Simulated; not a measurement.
# C10H23P: one molecule under many settings, part 2 of 3

Gaussian basis; the settings change from run to run. The steps go on from the part before.

## (7) HF/pcseg-2

Options: atoms shaken by 0.03 Å, density fitting with def2-universal-jkfit, high accuracy, the search for lower states set to off.

Contents of in.yaml:

```yaml
crystal:
  periodic: [false, false, false]
  atoms:
    - {symbol: C, position_ang: [0.740859, 0.350019, 2.313169]}
    - {symbol: C, position_ang: [0.446996, 1.311581, 1.211329]}
    - {symbol: C, position_ang: [-0.394117, 2.583065, 1.645861]}
    - {symbol: P, position_ang: [-0.328570, 0.592405, -0.388246]}
    - {symbol: C, position_ang: [-1.459907, -0.677374, 0.172155]}
    - {symbol: C, position_ang: [-2.555969, -0.088466, 1.049439]}
    - {symbol: C, position_ang: [-2.106811, -1.386300, -1.013790]}
    - {symbol: C, position_ang: [1.130056, -0.335780, -1.245534]}
    - {symbol: C, position_ang: [0.785456, -0.408201, -2.668129]}
    - {symbol: C, position_ang: [2.390055, 0.488649, -1.122826]}
    - {symbol: C, position_ang: [1.313279, -1.710857, -0.673547]}
    - {symbol: H, position_ang: [-0.154149, -0.105721, 2.623614]}
    - {symbol: H, position_ang: [1.427180, -0.362364, 1.960536]}
    - {symbol: H, position_ang: [1.188654, 0.892509, 3.141796]}
    - {symbol: H, position_ang: [1.398060, 1.767810, 0.783120]}
    - {symbol: H, position_ang: [-1.337488, 2.192022, 2.083528]}
    - {symbol: H, position_ang: [0.119787, 3.052920, 2.389578]}
    - {symbol: H, position_ang: [-0.584549, 3.275406, 0.882898]}
    - {symbol: H, position_ang: [-0.900986, -1.429436, 0.818707]}
    - {symbol: H, position_ang: [-2.190058, 0.274441, 2.037216]}
    - {symbol: H, position_ang: [-3.337413, -0.859537, 1.279841]}
    - {symbol: H, position_ang: [-3.093308, 0.678199, 0.552424]}
    - {symbol: H, position_ang: [-1.389441, -2.020541, -1.546487]}
    - {symbol: H, position_ang: [-2.623043, -0.717222, -1.650136]}
    - {symbol: H, position_ang: [-2.939249, -2.145811, -0.580526]}
    - {symbol: H, position_ang: [1.578094, -0.929932, -3.269069]}
    - {symbol: H, position_ang: [0.595499, 0.526516, -3.174024]}
    - {symbol: H, position_ang: [-0.144611, -0.988876, -2.823779]}
    - {symbol: H, position_ang: [3.068081, 0.130943, -1.858039]}
    - {symbol: H, position_ang: [2.202016, 1.537586, -1.417161]}
    - {symbol: H, position_ang: [2.830310, 0.539884, -0.135267]}
    - {symbol: H, position_ang: [1.664786, -1.679808, 0.433944]}
    - {symbol: H, position_ang: [2.225047, -2.135410, -1.244798]}
    - {symbol: H, position_ang: [0.515883, -2.338319, -0.780877]}
basis:
  gaussian: {orbitals: pcseg-2, fitting: {mean_field: def2-universal-jkfit}}
hamiltonian: {xc: {name: HF}}
accuracy: high
scf: {lower_state_search: off}
output: {forces: true}
```

Run with:

```bash
dft run in.yaml --threads 11 --pin off --events-out ev --progress --plain --max-ram 166912MiB --backend cuda --devices 0, --max-vram 75GiB
```

The program printed:

```text
Functional definition: HF
  name "HF"
  cite "Fock, Z. Phys. 61, 126 (1930) doi:10.1007/BF01340294"
  parent pbe
  exchange = exact_x
  correlation = 0
these checks for a lower state are left out or cut short: stability, starts, cluster_reference, orbital_swaps, neighbouring_geometries, increment
1292 factors; integrals over basis functions are off by at most 1.1e0 eV
mean field evaluation 1: about -19931.3388 eV, gradient 6.2e1 eV
mean field evaluation 2: about -19940.6759 eV, gradient 2.6e1 eV
mean field evaluation 4: about -19942.5744 eV, gradient 1.8e0 eV
mean field evaluation 8: about -19942.5853 eV, gradient 2.5e-8 eV
mean field -19942.58525866 eV, -732.8764906859 hartree, gradient 2.5e-8 eV, S^2 0.000000; 0 other end points of the search recorded, 0 dependent functions left out
the calculation of the forces begins
reference -19942.58525866 eV, -732.8764906859 hartree; 49, 49 occupied and 607, 607 virtual orbitals, 1292 factors
Total energy: -19942.58525866 eV, -732.8764906859 hartree
Atom 0 at     0.740859     0.350019     2.313169 Å, force     0.441503     1.494508     0.325453 eV/Å
Atom 1 at     0.446996     1.311581     1.211329 Å, force     0.251382     2.525181    -2.792133 eV/Å
Atom 2 at    -0.394117     2.583065     1.645861 Å, force    -1.203714    -3.917583     0.010484 eV/Å
Atom 3 at    -0.328570     0.592405    -0.388246 Å, force     1.447563     1.796227    -0.150260 eV/Å
Atom 4 at    -1.459907    -0.677374     0.172155 Å, force     0.019673    -2.040189     1.550950 eV/Å
Atom 5 at    -2.555969    -0.088466     1.049439 Å, force    -0.727837    -1.061903     1.767460 eV/Å
Atom 6 at    -2.106811    -1.386300    -1.013790 Å, force    -1.417294    -3.377627     1.848206 eV/Å
Atom 7 at     1.130056    -0.335780    -1.245534 Å, force    -1.100864     1.137229     2.264823 eV/Å
Atom 8 at     0.785456    -0.408201    -2.668129 Å, force    -0.908529    -1.679239    -3.196755 eV/Å
Atom 9 at     2.390055     0.488649    -1.122826 Å, force    -0.219770     1.615920     0.005482 eV/Å
Atom 10 at     1.313279    -1.710857    -0.673547 Å, force     5.428384     0.384987     1.281566 eV/Å
Atom 11 at    -0.154149    -0.105721     2.623614 Å, force    -0.698176    -0.703128     0.649326 eV/Å
Atom 12 at     1.427180    -0.362364     1.960536 Å, force     0.661372    -0.945767     0.025018 eV/Å
Atom 13 at     1.188654     0.892509     3.141796 Å, force    -0.059904    -0.263694     0.144716 eV/Å
Atom 14 at     1.398060     1.767810     0.783120 Å, force    -1.237955    -0.861070     0.929702 eV/Å
Atom 15 at    -1.337488     2.192022     2.083528 Å, force     0.587945     0.886757    -0.441415 eV/Å
Atom 16 at     0.119787     3.052920     2.389578 Å, force     1.333345     1.346513     2.084512 eV/Å
Atom 17 at    -0.584549     3.275406     0.882898 Å, force    -0.279543     0.483887    -1.136989 eV/Å
Atom 18 at    -0.900986    -1.429436     0.818707 Å, force    -0.904160     0.851817    -1.094576 eV/Å
Atom 19 at    -2.190058     0.274441     2.037216 Å, force    -0.405877    -0.247108    -1.166380 eV/Å
Atom 20 at    -3.337413    -0.859537     1.279841 Å, force     0.991278     0.574562    -0.205540 eV/Å
Atom 21 at    -3.093308     0.678199     0.552424 Å, force    -0.201205     0.896004    -0.323354 eV/Å
Atom 22 at    -1.389441    -2.020541    -1.546487 Å, force    -0.657168     0.547417     0.010331 eV/Å
Atom 23 at    -2.623043    -0.717222    -1.650136 Å, force    -0.185357     0.526999    -0.703684 eV/Å
Atom 24 at    -2.939249    -2.145811    -0.580526 Å, force     2.040287     1.836222    -1.158988 eV/Å
Atom 25 at     1.578094    -0.929932    -3.269069 Å, force    -0.696499     0.449934     0.701927 eV/Å
Atom 26 at     0.595499     0.526516    -3.174024 Å, force     0.206665     0.334253     0.362587 eV/Å
Atom 27 at    -0.144611    -0.988876    -2.823779 Å, force     0.802787     0.347830    -0.024575 eV/Å
Atom 28 at     3.068081     0.130943    -1.858039 Å, force     0.944405    -0.405053    -0.151848 eV/Å
Atom 29 at     2.202016     1.537586    -1.417161 Å, force    -0.029836    -0.590918     0.181466 eV/Å
Atom 30 at     2.830310     0.539884    -0.135267 Å, force     0.108334    -0.432594    -0.186154 eV/Å
Atom 31 at     1.664786    -1.679808     0.433944 Å, force    -0.923313    -0.179019    -2.236443 eV/Å
Atom 32 at     2.225047    -2.135410    -1.244798 Å, force    -1.632463     0.161973     1.034746 eV/Å
Atom 33 at     0.515883    -2.338319    -0.780877 Å, force    -1.775460    -1.493330    -0.209664 eV/Å
Dipole moment:     0.116446    -0.169354     0.159009 e Å
Checks for a lower state left out: stability, starts, cluster_reference, orbital_swaps, neighbouring_geometries, increment
```

Wall time 1.9 s (1 × H100 with 11 threads of AMD EPYC 7R13, shared host); peak host memory 1.2 GiB.

Largest force 5.591 eV/Å, dipole 1.25 D.

## (8) r2SCAN0/6-31++G**

Set apart from the defaults: atoms shaken by 0.15 Å, D4 dispersion, the search for lower states set to light.

Contents of in.yaml:

```yaml
crystal:
  periodic: [false, false, false]
  atoms:
    - {symbol: C, position_ang: [0.632331, 0.446633, 2.335065]}
    - {symbol: C, position_ang: [0.455393, 1.368972, 1.278191]}
    - {symbol: C, position_ang: [-0.109167, 2.454799, 1.670386]}
    - {symbol: P, position_ang: [-0.028120, 0.590706, -0.398937]}
    - {symbol: C, position_ang: [-1.327248, -0.665153, 0.132742]}
    - {symbol: C, position_ang: [-2.539877, 0.166159, 1.047093]}
    - {symbol: C, position_ang: [-2.208695, -1.350896, -0.912448]}
    - {symbol: C, position_ang: [1.061982, -0.298786, -1.204292]}
    - {symbol: C, position_ang: [0.500914, -0.426783, -2.615589]}
    - {symbol: C, position_ang: [2.428575, 1.031385, -0.997597]}
    - {symbol: C, position_ang: [1.499558, -1.866088, -0.602796]}
    - {symbol: H, position_ang: [-0.315720, -0.016842, 2.640687]}
    - {symbol: H, position_ang: [1.604267, -0.512443, 2.091882]}
    - {symbol: H, position_ang: [1.085410, 0.924387, 2.982156]}
    - {symbol: H, position_ang: [1.466701, 1.542823, 0.615698]}
    - {symbol: H, position_ang: [-1.067467, 2.227358, 2.147909]}
    - {symbol: H, position_ang: [0.187949, 3.145459, 2.527367]}
    - {symbol: H, position_ang: [-0.360108, 3.209554, 0.487808]}
    - {symbol: H, position_ang: [-1.124504, -1.552478, 0.928248]}
    - {symbol: H, position_ang: [-2.006321, 0.173846, 2.180741]}
    - {symbol: H, position_ang: [-3.530467, -0.835355, 1.341155]}
    - {symbol: H, position_ang: [-2.984218, 0.737104, 0.709294]}
    - {symbol: H, position_ang: [-1.178407, -2.206693, -1.392579]}
    - {symbol: H, position_ang: [-2.728288, -0.693265, -1.584039]}
    - {symbol: H, position_ang: [-3.143251, -2.381248, -0.454086]}
    - {symbol: H, position_ang: [1.583487, -0.873084, -3.345012]}
    - {symbol: H, position_ang: [0.614178, 0.295152, -3.301849]}
    - {symbol: H, position_ang: [-0.221617, -1.125302, -2.737531]}
    - {symbol: H, position_ang: [3.017077, 0.091152, -2.002809]}
    - {symbol: H, position_ang: [2.107839, 1.677216, -1.234479]}
    - {symbol: H, position_ang: [2.989835, 0.580457, -0.312810]}
    - {symbol: H, position_ang: [1.758458, -1.445355, 0.594308]}
    - {symbol: H, position_ang: [2.067057, -2.363872, -1.170678]}
    - {symbol: H, position_ang: [0.436203, -2.494097, -0.658879]}
basis:
  gaussian: {orbitals: "6-31++G**"}
hamiltonian: {xc: {name: r2SCAN0}, dispersion: d4}
scf: {lower_state_search: light}
output: {forces: true}
```

Same command.

The program printed:

```text
Functional definition: r2SCAN0
  name "r2SCAN0"
  cite "Bursch, Neugebauer, Ehlert & Grimme, J. Chem. Phys. 156, 134105 (2022) doi:10.1063/5.0086040"
  cite "Furness, Kaplan, Ning, Perdew & Sun, J. Phys. Chem. Lett. 11, 8208 (2020) doi:10.1021/acs.jpclett.0c02405"
  cite "Furness, Kaplan, Ning, Perdew & Sun, J. Phys. Chem. Lett. 11, 9248 (2020) doi:10.1021/acs.jpclett.0c03077"
  parent r2scan
  parameter a = 0.25
  parameter k0 = 0.174
  parameter k1 = 0.065
  parameter a1 = 4.9479
  exchange = (1 - a)*r2scan_x(k0 = k0, k1 = k1, a1 = a1) + a*exact_x
  correlation = r2scan_c
3192 factors; integrals over basis functions are off by at most 1.4e-3 eV
mean field evaluation 1: about -19965.5211 eV, gradient 1.2e2 eV
mean field evaluation 2: about -19925.8333 eV, gradient 1.6e2 eV
mean field evaluation 4: about -20000.2683 eV, gradient 1.3e1 eV
mean field evaluation 8: about -20001.2869 eV, gradient 1.6e0 eV
mean field evaluation 16: about -20001.2934 eV, gradient 6.5e-4 eV
mean field -20001.29336106 eV, -735.0339736555 hartree, gradient 4.9e-5 eV, S^2 0.000000; 0 other end points of the search recorded, 0 dependent functions left out
the calculation of the forces begins
reference -20001.29341087 eV, -735.0339754857 hartree; 49, 49 occupied and 302, 302 virtual orbitals, 3192 factors
Total energy: -20001.69254602 eV, -735.0486434319 hartree
Atom 0 at     0.632331     0.446633     2.335065 Å, force    -0.025531    -9.210956    -4.610104 eV/Å
Atom 1 at     0.455393     1.368972     1.278191 Å, force     7.761532    -8.006408    -8.289634 eV/Å
Atom 2 at    -0.109167     2.454799     1.670386 Å, force    -7.152534    12.130070     0.312488 eV/Å
Atom 3 at    -0.028120     0.590706    -0.398937 Å, force    -7.697540     3.257457     3.403070 eV/Å
Atom 4 at    -1.327248    -0.665153     0.132742 Å, force    -4.957488    -0.554529     3.654559 eV/Å
Atom 5 at    -2.539877     0.166159     1.047093 Å, force    14.774022   -24.114582    14.159089 eV/Å
Atom 6 at    -2.208695    -1.350896    -0.912448 Å, force     2.518761    -6.159423     0.556331 eV/Å
Atom 7 at     1.061982    -0.298786    -1.204292 Å, force     5.599833    -3.560808    -1.376301 eV/Å
Atom 8 at     0.500914    -0.426783    -2.615589 Å, force     7.640920    -2.108353    -0.036668 eV/Å
Atom 9 at     2.428575     1.031385    -0.997597 Å, force    11.488452   -34.987009     2.646105 eV/Å
Atom 10 at     1.499558    -1.866088    -0.602796 Å, force    -8.110745     7.308670     6.597989 eV/Å
Atom 11 at    -0.315720    -0.016842     2.640687 Å, force     0.742875    -0.080153     0.220799 eV/Å
Atom 12 at     1.604267    -0.512443     2.091882 Å, force    -3.342364     2.646295     0.591856 eV/Å
Atom 13 at     1.085410     0.924387     2.982156 Å, force     4.104934     4.343548     7.625036 eV/Å
Atom 14 at     1.466701     1.542823     0.615698 Å, force    -1.324846     0.277149     2.744737 eV/Å
Atom 15 at    -1.067467     2.227358     2.147909 Å, force    -0.756561     0.037453    -0.717275 eV/Å
Atom 16 at     0.187949     3.145459     2.527367 Å, force     1.203259    -0.782836    -1.475043 eV/Å
Atom 17 at    -0.360108     3.209554     0.487808 Å, force     0.460530    -1.849783     3.971062 eV/Å
Atom 18 at    -1.124504    -1.552478     0.928248 Å, force     0.507512     2.258369    -1.897169 eV/Å
Atom 19 at    -2.006321     0.173846     2.180741 Å, force    -2.247479     1.141970    -3.354744 eV/Å
Atom 20 at    -3.530467    -0.835355     1.341155 Å, force     3.100253     2.977445    -1.074065 eV/Å
Atom 21 at    -2.984218     0.737104     0.709294 Å, force   -13.393798    19.084789   -10.434077 eV/Å
Atom 22 at    -1.178407    -2.206693    -1.392579 Å, force    -3.830662     2.386215     0.300800 eV/Å
Atom 23 at    -2.728288    -0.693265    -1.584039 Å, force     0.048072    -0.060483    -0.761878 eV/Å
Atom 24 at    -3.143251    -2.381248    -0.454086 Å, force     3.020534     3.638719    -1.142930 eV/Å
Atom 25 at     1.583487    -0.873084    -3.345012 Å, force    -2.566329    -0.067491     2.161030 eV/Å
Atom 26 at     0.614178     0.295152    -3.301849 Å, force    -1.186950     3.931100    -1.622593 eV/Å
Atom 27 at    -0.221617    -1.125302    -2.737531 Å, force    -2.371444    -1.827522    -0.430478 eV/Å
Atom 28 at     3.017077     0.091152    -2.002809 Å, force    -1.222487     3.694026     2.054597 eV/Å
Atom 29 at     2.107839     1.677216    -1.234479 Å, force   -12.841406    28.737860   -10.204078 eV/Å
Atom 30 at     2.989835     0.580457    -0.312810 Å, force     2.097716    -0.219977     3.552658 eV/Å
Atom 31 at     1.758458    -1.445355     0.594308 Å, force    -0.348925    -2.503411    -3.698681 eV/Å
Atom 32 at     2.067057    -2.363872    -1.170678 Å, force     5.564153    -3.552412    -4.111183 eV/Å
Atom 33 at     0.436203    -2.494097    -0.658879 Å, force     2.743729     1.795003     0.684697 eV/Å
Dipole moment:     0.261538    -0.030882     0.169556 e Å
```

It took 3 s on 1 × H100 with 11 threads of AMD EPYC 7R13, shared host; peak host memory 1.1 GiB.

Largest force 36.920 eV/Å, dipole 1.50 D.

## (9) BLYP/6-31++G**

This run has coordinates scaled by 0.96, D3(BJ) dispersion.

Contents of in.yaml:

```yaml
crystal:
  periodic: [false, false, false]
  atoms:
    - {symbol: C, position_ang: [0.710732, 0.350579, 2.209170]}
    - {symbol: C, position_ang: [0.404714, 1.278169, 1.122650]}
    - {symbol: C, position_ang: [-0.379591, 2.422896, 1.597435]}
    - {symbol: P, position_ang: [-0.315134, 0.613502, -0.384359]}
    - {symbol: C, position_ang: [-1.415476, -0.674240, 0.197828]}
    - {symbol: C, position_ang: [-2.469748, -0.092413, 1.030768]}
    - {symbol: C, position_ang: [-2.036053, -1.377185, -0.926262]}
    - {symbol: C, position_ang: [1.054958, -0.290985, -1.174118]}
    - {symbol: C, position_ang: [0.706669, -0.395010, -2.599129]}
    - {symbol: C, position_ang: [2.272509, 0.521062, -1.084225]}
    - {symbol: C, position_ang: [1.335114, -1.625698, -0.642514]}
    - {symbol: H, position_ang: [-0.149690, -0.124301, 2.574830]}
    - {symbol: H, position_ang: [1.384316, -0.395692, 1.916550]}
    - {symbol: H, position_ang: [1.144587, 0.867291, 3.015291]}
    - {symbol: H, position_ang: [1.312206, 1.678294, 0.776725]}
    - {symbol: H, position_ang: [-1.307020, 2.136675, 1.991569]}
    - {symbol: H, position_ang: [0.142032, 2.925711, 2.358598]}
    - {symbol: H, position_ang: [-0.563568, 3.102953, 0.821534]}
    - {symbol: H, position_ang: [-0.873633, -1.366658, 0.774830]}
    - {symbol: H, position_ang: [-2.105884, 0.294779, 1.931713]}
    - {symbol: H, position_ang: [-3.182517, -0.826649, 1.268589]}
    - {symbol: H, position_ang: [-2.966167, 0.681824, 0.523875]}
    - {symbol: H, position_ang: [-1.350898, -1.931723, -1.489772]}
    - {symbol: H, position_ang: [-2.511812, -0.700784, -1.573447]}
    - {symbol: H, position_ang: [-2.763879, -2.046364, -0.570862]}
    - {symbol: H, position_ang: [1.479770, -0.884225, -3.118340]}
    - {symbol: H, position_ang: [0.576997, 0.555573, -3.022018]}
    - {symbol: H, position_ang: [-0.176112, -0.934135, -2.760301]}
    - {symbol: H, position_ang: [2.998882, 0.130665, -1.736263]}
    - {symbol: H, position_ang: [2.097992, 1.517598, -1.366597]}
    - {symbol: H, position_ang: [2.683091, 0.517460, -0.119836]}
    - {symbol: H, position_ang: [1.612236, -1.600289, 0.367046]}
    - {symbol: H, position_ang: [2.133401, -2.055494, -1.176496]}
    - {symbol: H, position_ang: [0.516977, -2.273188, -0.734489]}
basis:
  gaussian: {orbitals: "6-31++G**"}
hamiltonian: {xc: {name: BLYP}, dispersion: d3bj}
output: {forces: true}
```

Same command.

The program printed (excerpt; [...] marks lines left out):

```text
Functional definition: BLYP
  name "BLYP"
  cite "Becke, Phys. Rev. A 38, 3098 (1988) doi:10.1103/PhysRevA.38.3098"
  cite "Lee, Yang & Parr, Phys. Rev. B 37, 785 (1988) doi:10.1103/PhysRevB.37.785"
[...]
3616 factors; their error is unknown
[...]
mean field -20025.01693790 eV, -735.9057990239 hartree, gradient 2.5e-5 eV, S^2 0.000000; 0 other end points of the search recorded, 0 dependent functions left out
[...]
Atom 30 at     2.683091     0.517460    -0.119836 Å, force     0.868350     0.042957     1.766282 eV/Å
Atom 31 at     1.612236    -1.600289     0.367046 Å, force     0.538391    -0.057099     1.888890 eV/Å
Atom 32 at     2.133401    -2.055494    -1.176496 Å, force     1.483692    -0.882174    -0.944544 eV/Å
Atom 33 at     0.516977    -2.273188    -0.734489 Å, force    -1.437404    -1.309573    -0.141867 eV/Å
Dipole moment:     0.149393    -0.195532     0.172874 e Å
```

Wall time 2.3 s (1 × H100 with 11 threads of AMD EPYC 7R13, shared host); peak host memory 1 GiB.

Largest force 2.461 eV/Å, dipole 1.44 D.

[end of part 2 of 3]
